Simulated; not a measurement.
# CH3Cl3SeSi: single points with varied inputs, part 2 of 2

Gaussian basis; the settings change from run to run. The steps go on from the part before.

## Step 6: r2SCAN50/cc-pVDZ

Options: a point charge of 0.50 e beside it, high accuracy.

The input, in.yaml:

```yaml
crystal:
  periodic: [false, false, false]
  atoms:
    - {symbol: C, position_ang: [-0.001957, -1.240060, 1.086231]}
    - {symbol: Se, position_ang: [1.456615, -0.246988, 0.236144]}
    - {symbol: Si, position_ang: [0.149338, 1.103013, -0.976253]}
    - {symbol: Cl, position_ang: [-1.055613, 0.064062, -2.253481]}
    - {symbol: Cl, position_ang: [1.363132, 2.330368, -2.045516]}
    - {symbol: Cl, position_ang: [-1.088951, 2.228213, 0.191287]}
    - {symbol: H, position_ang: [0.477767, -1.964506, 1.741560]}
    - {symbol: H, position_ang: [-0.590766, -1.755810, 0.331270]}
    - {symbol: H, position_ang: [-0.621167, -0.564491, 1.671657]}
basis:
  gaussian: {orbitals: cc-pVDZ, point_charges: [{charge: 0.50, position_ang: [5.879, -0.236, 0.563]}]}
hamiltonian: {xc: {name: r2SCAN50}}
accuracy: high
output: {forces: true}
```

Command:

```console
$ dft run in.yaml --threads 4 --pin off --events-out ev --progress --plain --max-ram 11315MiB
```

Output, shortened:

```text
Functional definition: r2SCAN50
  name "r2SCAN50"
  cite "Bursch, Neugebauer, Ehlert & Grimme, J. Chem. Phys. 156, 134105 (2022) doi:10.1063/5.0086040"
  cite "Furness, Kaplan, Ning, Perdew & Sun, J. Phys. Chem. Lett. 11, 8208 (2020) doi:10.1021/acs.jpclett.0c02405"
  cite "Furness, Kaplan, Ning, Perdew & Sun, J. Phys. Chem. Lett. 11, 9248 (2020) doi:10.1021/acs.jpclett.0c03077"
  parent r2scan
[...]
2958 factors; integrals over basis functions are off by at most 4.6e-9 eV
[...]
mean field -111880.68902788 eV, -4111.5394863197 hartree, gradient 2.1e-8 eV, S^2 0.000000; 0 other end points of the search recorded, 0 dependent functions left out
[...]
reference -111880.68902828 eV, -4111.5394863344 hartree; 54, 54 occupied and 74, 74 virtual orbitals, 2958 factors
Total energy: -111880.68902828 eV, -4111.5394863344 hartree
Atom 0 at    -0.001957    -1.240060     1.086231 Å, force     0.166527     0.048165    -0.036630 eV/Å
Atom 1 at     1.456615    -0.246988     0.236144 Å, force    -0.224416    -0.095577     0.076706 eV/Å
Atom 2 at     0.149338     1.103013    -0.976253 Å, force    -0.068177    -0.102997     0.082858 eV/Å
Atom 3 at    -1.055613     0.064062    -2.253481 Å, force    -0.029830    -0.093817    -0.061334 eV/Å
Atom 4 at     1.363132     2.330368    -2.045516 Å, force     0.187397     0.143117    -0.122435 eV/Å
Atom 5 at    -1.088951     2.228213     0.191287 Å, force    -0.036156     0.052995     0.103629 eV/Å
Atom 6 at     0.477767    -1.964506     1.741560 Å, force    -0.012227     0.001798    -0.004537 eV/Å
Atom 7 at    -0.590766    -1.755810     0.331270 Å, force     0.024478     0.001264    -0.035287 eV/Å
Atom 8 at    -0.621167    -0.564491     1.671657 Å, force     0.020340     0.037319     0.005212 eV/Å
Dipole moment:    -0.244687    -0.315366     0.268058 e Å
```

Wall time 19 s (4 threads of Intel Xeon Platinum 8259CL at 2.50GHz, shared host); peak memory 0.93 GiB.

Largest force 0.266 eV/Å, dipole 2.31 D.

## Step 7: revPBE/6-31G

Options: D3(BJ) dispersion, high accuracy.

in.yaml, as its differences from that of step 6:

```diff
@@ -13,5 +13,4 @@
 basis:
-  gaussian: {orbitals: cc-pVDZ, point_charges: [{charge: 0.50, position_ang: [5.879, -0.236, 0.563]}]}
-hamiltonian: {xc: {name: r2SCAN50}}
+  gaussian: {orbitals: 6-31G}
+hamiltonian: {xc: {name: revPBE}, dispersion: d3bj}
 accuracy: high
-output: {forces: true}
```

The command is unchanged.

Output:

```text
Functional definition: revPBE
  name "revPBE"
  cite "Zhang & Yang, Phys. Rev. Lett. 80, 890 (1998) doi:10.1103/PhysRevLett.80.890"
  cite "Perdew, Burke & Ernzerhof, Phys. Rev. Lett. 77, 3865 (1996) doi:10.1103/PhysRevLett.77.3865"
  parameter kappa = 1.245
  parameter beta = 0.06672455060314922
  exchange = pbe_x(kappa = kappa, mu = beta*pi^2/3)
  correlation = pbe_c(beta = beta)
2087 factors; integrals over basis functions are off by at most 5.9e-9 eV
mean field evaluation 1: about -111851.0318 eV, gradient 4.3e1 eV
mean field evaluation 2: about -111843.4738 eV, gradient 6.3e1 eV
mean field evaluation 4: about -111855.9776 eV, gradient 2.0e0 eV
mean field evaluation 8: about -111855.9773 eV, gradient 2.5e-2 eV
mean field evaluation 16: about -111855.9773 eV, gradient 9.8e-6 eV
mean field -111855.97726276 eV, -4110.6313457020 hartree, gradient 1.0e-8 eV, S^2 0.000000; 0 other end points of the search recorded, 0 dependent functions left out
reference -111855.97726680 eV, -4110.6313458504 hartree; 54, 54 occupied and 42, 42 virtual orbitals, 2087 factors
Total energy: -111856.85353676 eV, -4110.6635481775 hartree
```

Wall time 3.6 s (4 threads of Intel Xeon Platinum 8259CL at 2.50GHz, shared host); peak memory 0.28 GiB.

## Step 8: PBEsol/cc-pVTZ-DK

Set apart from the defaults: D3(BJ) with three-body dispersion, the search for lower states set to full.

in.yaml, as its differences from that of step 7:

```diff
@@ -13,4 +13,5 @@
 basis:
-  gaussian: {orbitals: 6-31G}
-hamiltonian: {xc: {name: revPBE}, dispersion: d3bj}
-accuracy: high
+  gaussian: {orbitals: cc-pVTZ-DK}
+hamiltonian: {xc: {name: PBEsol}, dispersion: d3bjatm}
+scf: {lower_state_search: full}
+output: {forces: true}
```

Same command.

Output, shortened:

```text
Functional definition: PBEsol
  name "PBEsol"
  cite "Perdew et al., Phys. Rev. Lett. 100, 136406 (2008) doi:10.1103/PhysRevLett.100.136406"
  cite "Perdew, Burke & Ernzerhof, Phys. Rev. Lett. 77, 3865 (1996) doi:10.1103/PhysRevLett.77.3865"
  parent pbesol
[...]
1824 factors; their error is unknown
[...]
mean field -112641.46552032 eV, -4139.4975067442 hartree, gradient 4.3e-5 eV, S^2 0.000000; 0 other end points of the search recorded, 0 dependent functions left out
[...]
reference -112641.46556257 eV, -4139.4975082967 hartree; 54, 54 occupied and 197, 197 virtual orbitals, 1824 factors
Total energy: -112641.64885441 eV, -4139.5042441478 hartree
Relativity: scalar
Atom 0 at    -0.001957    -1.240060     1.086231 Å, force     0.100188     0.118004    -0.104722 eV/Å
Atom 1 at     1.456615    -0.246988     0.236144 Å, force     0.188007    -0.025919     0.025941 eV/Å
Atom 2 at     0.149338     1.103013    -0.976253 Å, force     0.111073    -0.168698     0.150138 eV/Å
Atom 3 at    -1.055613     0.064062    -2.253481 Å, force    -0.211013    -0.171543    -0.216747 eV/Å
Atom 4 at     1.363132     2.330368    -2.045516 Å, force     0.215184     0.194858    -0.169349 eV/Å
Atom 5 at    -1.088951     2.228213     0.191287 Å, force    -0.217365     0.191115     0.193571 eV/Å
Atom 6 at     0.477767    -1.964506     1.741560 Å, force     0.164780    -0.203780     0.183810 eV/Å
Atom 7 at    -0.590766    -1.755810     0.331270 Å, force    -0.170178    -0.149611    -0.235952 eV/Å
Atom 8 at    -0.621167    -0.564491     1.671657 Å, force    -0.180675     0.215574     0.173311 eV/Å
Dipole moment:    -0.056526    -0.309179     0.271475 e Å
```

Wall time 4.5 s (4 threads of Intel Xeon Platinum 8259CL at 2.50GHz, shared host); peak memory 0.49 GiB.

Largest force 0.348 eV/Å, dipole 1.99 D.

## Step 9: r2SCAN50/aug-cc-pVTZ

This run has D3(BJ) with three-body dispersion, the search for lower states set to full.

in.yaml, as its differences from that of step 8:

```diff
@@ -13,4 +13,4 @@
 basis:
-  gaussian: {orbitals: cc-pVTZ-DK}
-hamiltonian: {xc: {name: PBEsol}, dispersion: d3bjatm}
+  gaussian: {orbitals: aug-cc-pVTZ}
+hamiltonian: {xc: {name: r2SCAN50}, dispersion: d3bjatm}
 scf: {lower_state_search: full}
```

Same command.

Output, shortened:

```text
Functional definition: r2SCAN50
  name "r2SCAN50"
  cite "Bursch, Neugebauer, Ehlert & Grimme, J. Chem. Phys. 156, 134105 (2022) doi:10.1063/5.0086040"
  cite "Furness, Kaplan, Ning, Perdew & Sun, J. Phys. Chem. Lett. 11, 8208 (2020) doi:10.1021/acs.jpclett.0c02405"
  cite "Furness, Kaplan, Ning, Perdew & Sun, J. Phys. Chem. Lett. 11, 9248 (2020) doi:10.1021/acs.jpclett.0c03077"
  parent r2scan
[...]
2529 factors; their error is unknown
[...]
mean field -111884.98355874 eV, -4111.6973074180 hartree, gradient 4.3e-5 eV, S^2 0.000000; 0 other end points of the search recorded, 0 dependent functions left out
[...]
reference -111884.98357282 eV, -4111.6973079353 hartree; 54, 54 occupied and 320, 320 virtual orbitals, 2529 factors
Total energy: -111885.13929042 eV, -4111.7030304516 hartree
Atom 0 at    -0.001957    -1.240060     1.086231 Å, force    -0.038693    -0.054303     0.045364 eV/Å
Atom 1 at     1.456615    -0.246988     0.236144 Å, force    -0.346411    -0.021875     0.013198 eV/Å
Atom 2 at     0.149338     1.103013    -0.976253 Å, force     0.053807    -0.039331     0.035308 eV/Å
Atom 3 at    -1.055613     0.064062    -2.253481 Å, force     0.088980     0.077327     0.096025 eV/Å
Atom 4 at     1.363132     2.330368    -2.045516 Å, force    -0.100311    -0.080227     0.069570 eV/Å
Atom 5 at    -1.088951     2.228213     0.191287 Å, force     0.090690    -0.085029    -0.086808 eV/Å
Atom 6 at     0.477767    -1.964506     1.741560 Å, force    -0.149332     0.233670    -0.212708 eV/Å
Atom 7 at    -0.590766    -1.755810     0.331270 Å, force     0.196608     0.169112     0.228291 eV/Å
Atom 8 at    -0.621167    -0.564491     1.671657 Å, force     0.204663    -0.199344    -0.188239 eV/Å
Dipole moment:    -0.080977    -0.327540     0.287205 e Å
```

It took 28 s on 4 threads of Intel Xeon Platinum 8259CL at 2.50GHz, shared host; peak memory 2.6 GiB.

Largest force 0.349 eV/Å, dipole 2.13 D.

## Step 10: wB97X/def2-TZVPP

in.yaml, as its differences from that of step 9:

```diff
@@ -13,5 +13,3 @@
 basis:
-  gaussian: {orbitals: aug-cc-pVTZ}
-hamiltonian: {xc: {name: r2SCAN50}, dispersion: d3bjatm}
-scf: {lower_state_search: full}
-output: {forces: true}
+  gaussian: {orbitals: def2-TZVPP}
+hamiltonian: {xc: {name: wB97X}}
```

Same command.

Output, shortened:

```text
Functional definition: wB97X
  name "wB97X"
  cite "Chai & Head-Gordon, J. Chem. Phys. 128, 084106 (2008) doi:10.1063/1.2834918"
  cite "Becke, J. Chem. Phys. 107, 8554 (1997) doi:10.1063/1.475007"
[...]
  # The coefficients of nought are those of the uniform gas.
[...]
      + exact_x_lr(omega)
[...]
      + integral(e_c_pw_opposite_spin*poly(b97_u_opposite, 1, cos1, cos2, cos3, cos4))
1987 factors; their error is unknown
334 factors; integrals over basis functions are off by at most 2.9e-5 eV
[...]
mean field -111888.66309659 eV, -4111.8325279398 hartree, gradient 2.0e-5 eV, S^2 0.000000; 0 other end points of the search recorded, 0 dependent functions left out
reference -111888.66306314 eV, -4111.8325267105 hartree; 54, 54 occupied and 235, 235 virtual orbitals, 1987 factors
Total energy: -111888.66306314 eV, -4111.8325267105 hartree
```

Wall time 14 s (4 threads of Intel Xeon Platinum 8259CL at 2.50GHz, shared host); peak memory 1.3 GiB.

## Step 11: The runs in one table

```
               level  charge  multiplicity               geometry  functions  energy (eV)   time
           HF/STO-3G       1             2   shaken, point charge         62  -110523.112  1.3 s
     wB97X/def2-SVPD       0             1                relaxed        190  -111864.312  5.5 s
        wPBEh/6-31G*       0             1                 shaken        132  -111853.171   12 s
    wB97X-V/def2-SVP       1             2                relaxed        133  -111840.693   55 s
    r2SCAN50/cc-pVDZ       0             1  relaxed, point charge        128  -111880.689   19 s
        revPBE/6-31G       0             1                relaxed         96  -111856.854  3.6 s
   PBEsol/cc-pVTZ-DK       0             1                relaxed        251  -112641.649  4.5 s
r2SCAN50/aug-cc-pVTZ       0             1                relaxed        374  -111885.139   28 s
    wB97X/def2-TZVPP       0             1                relaxed        289  -111888.663   14 s
```

## Step 12: Outcome

What follows sums up all 2 parts.

| quantity | value |
| --- | --- |
| runs | 9 |
| quickest | HF/STO-3G, 1.3 s |
| slowest | wB97X-V/def2-SVP, 55 s |
| spread of total energies, same state and geometry | 784.8 eV |
| dipole, same state and geometry | 1.99 to 2.13 D |

**Reading.** wB97X-V/def2-SVP took 42 times as long as HF/STO-3G. The jobs differ in tasks and options as well as level. The totals spread over 785 eV; they can't be compared across methods or bases. Some of these runs are scalar-relativistic and others not, which shifts the totals of all-electron atoms past neon by several eV an atom and more; core potentials, where a basis has them, take the core out of the total altogether. At the PBE0-D4/def2-TZVP geometry and in the same state, the sound runs without point charges leave forces up to 0.35 eV/Å (r2SCAN50/aug-cc-pVTZ), against 1.6 eV/Å where the atoms were moved.
